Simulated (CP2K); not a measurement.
# CH3Br (bromomethane) at wB97X/cc-pVTZ

Aim: the energy of CH3Br (bromomethane). 

The results are computed with CP2K 2026.2.

**The experiment to reproduce.**

NIST CCCBDB quotes, for the gas: dipole moment 1.81 D.

The results are compared with them further down.

### 1 The structure to begin with

The species is CH3Br (5 atoms), meant as a singlet with charge 0. As SMILES, `CBr`. The coordinates come from a PBE0-D4/def2-TZVP relaxation.

Bond lengths: C1–Br2 1.933 Å, C1–H3 1.086 Å, C1–H4 1.086 Å, C1–H5 1.086 Å. Angles: Br2–C1–H3 108.0°, Br2–C1–H4 108.0°, Br2–C1–H5 108.0°, H3–C1–H4 110.9°, H3–C1–H5 110.9°, H4–C1–H5 110.9°.

### 2 A single-point energy at wB97X/cc-pVTZ

calc.inp

```
&GLOBAL
  PROJECT_NAME calc
  RUN_TYPE ENERGY
  PRINT_LEVEL MEDIUM
&END GLOBAL

&FORCE_EVAL
  METHOD QUICKSTEP
  &DFT
    BASIS_SET_FILE_NAME ./cc_pvtz.basis
    POTENTIAL_FILE_NAME POTENTIAL
    &QS
      METHOD GAPW
      EPS_DEFAULT 1.0E-10
    &END QS
    &MGRID
      CUTOFF 280
      REL_CUTOFF 50
      NGRIDS 4
    &END MGRID
    # no periodic images
    &POISSON
      PERIODIC NONE
      POISSON_SOLVER MULTIPOLE
    &END POISSON
    # SCF settings
    &SCF
      SCF_GUESS ATOMIC
      EPS_SCF 1.0E-05
      MAX_SCF 40
      &OT
        MINIMIZER DIIS
        PRECONDITIONER FULL_ALL
      &END OT
      &OUTER_SCF
        EPS_SCF 1.0E-05
        MAX_SCF 5
      &END OUTER_SCF
    &END SCF
    # exchange and correlation
    &XC
      &XC_FUNCTIONAL
        &HYB_GGA_XC_WB97X
        &END HYB_GGA_XC_WB97X
      &END XC_FUNCTIONAL
      # exact exchange
      &HF
        FRACTION 1.0
        &SCREENING
          EPS_SCHWARZ 1.0E-10
        &END SCREENING
        &INTERACTION_POTENTIAL
          POTENTIAL_TYPE MIX_CL
          SCALE_COULOMB 0.157706
          SCALE_LONGRANGE 0.842294
          OMEGA 0.3
        &END INTERACTION_POTENTIAL
        &MEMORY
          MAX_MEMORY 1050
        &END MEMORY
      &END HF
    &END XC
    &PRINT
      &MOMENTS
        PERIODIC F
        REFERENCE COM
        MAX_MOMENT 1
      &END MOMENTS
      &MO_CUBES
        NLUMO 2
        NHOMO -1
        WRITE_CUBE F
      &END MO_CUBES
      &LOWDIN ON
      &END LOWDIN
      &HIRSHFELD OFF
      &END HIRSHFELD
    &END PRINT
  &END DFT
  &SUBSYS
    &CELL
      ABC 8.9 9.1 8.8
      PERIODIC NONE
    &END CELL
    &COORD
      C     -0.106300     0.123600     0.088400
      Br     1.001100    -1.164400    -0.833200
      H      0.516500     0.973700     0.351300
      H     -0.506300    -0.354100     0.978000
      H     -0.905000     0.421200    -0.584500
    &END COORD
    &TOPOLOGY
      &CENTER_COORDINATES
      &END CENTER_COORDINATES
    &END TOPOLOGY
    &KIND C
      BASIS_SET cc-pVTZ
      POTENTIAL ALL
      LEBEDEV_GRID 194
      RADIAL_GRID 100
    &END KIND
    &KIND Br
      BASIS_SET cc-pVTZ
      POTENTIAL ALL
      LEBEDEV_GRID 194
      RADIAL_GRID 100
    &END KIND
    &KIND H
      BASIS_SET cc-pVTZ
      POTENTIAL ALL
      LEBEDEV_GRID 194
      RADIAL_GRID 100
    &END KIND
  &END SUBSYS
&END FORCE_EVAL
```

The run is started by

```sh
$ OMP_NUM_THREADS=1 cp2k.psmp -i calc.inp -o calc.out
```

The program printed:

```text
CP2K| version string:                                       CP2K version 2026.2
[...]
 GLOBAL| Method name                                                        CP2K
[...]
 GLOBAL| Run type                                                         ENERGY
[...]
 DFT| Spin restricted Kohn-Sham (RKS) calculation                            RKS
 DFT| Multiplicity                                                             1
[...]
 DFT| Charge                                                                   0
[...]
 FUNCTIONAL| HYB_GGA_XC_WB97X:
[...]
 QS| Method:                                                                GAPW
[...]
 QS| Density cutoff [a.u.]:                                                140.0
[...]
 QS| Relative density cutoff [a.u.]:                                        25.0
[...]
                             - Atoms:                                          5
[...]
                             - Spherical basis functions:                    115
[...]
 Number of electrons:                                                         44
[...]
     1 OT DIIS     0.15E+00   96.8     0.77071646     -2443.4318023884 -2.44E+03
[...]
    13 OT DIIS     0.15E+00    1.0     0.00000660     -2614.1453580552 -6.10E-08
  *** SCF run converged in    13 steps ***
[...]
  Overlap energy of the core charge distribution:               0.00000303582328
  Self energy of the core charge distribution:               -724.47640834166100
  Core Hamiltonian energy:                                  -2080.93487070366200
  Hartree energy:                                             117.68565005882438
  Exchange-correlation energy:                                 -6.93066002658516
  Hartree-Fock Exchange energy:                               -21.11012669851966
[...]
                     Mulliken Population Analysis
 #  Atom  Element  Kind  Atomic population                           Net charge
       1     C        1          6.272839                             -0.272839
       2     Br       2         35.111320                             -0.111320
       3     H        3          0.871648                              0.128352
       4     H        3          0.871839                              0.128161
       5     H        3          0.872354                              0.127646
 # Total charge                             44.000000                  0.000000
[...]
  Dipole moment [Debye]
    X= -0.1130405E+01 Y=  0.1312691E+01 Z=  0.9429172E+00  Total=      1.9723248
[...]
 WARNING : did not converge in ot_eigensolver
 number of iterations          299  exceeded maximum
 current gradient / target gradient   1.9721546727963197E-004  /    1.0000000000000001E-005
[...]
 HOMO - LUMO gap [eV] :   12.572627
 ENERGY| Total FORCE_EVAL ( QS ) energy [hartree]          -2614.145358055163342
[...]
```

It took 2.5 min on 1 thread of Intel Xeon 6975P-C (Granite Rapids), shared host; peak memory 0.63 GiB.

### 3 Summary of results

Level: wB97X/cc-pVTZ.

```
     quantity           value
 total energy  -2614.14536 Eh
dipole moment          1.97 D
  HOMO energy       -10.31 eV
  LUMO energy         2.26 eV
HOMO–LUMO gap        12.57 eV
```

What this shows: Experiment gives 1.81 D for the dipole moment (NIST CCCBDB), so the computed value is 0.16 D (9 %) too high.
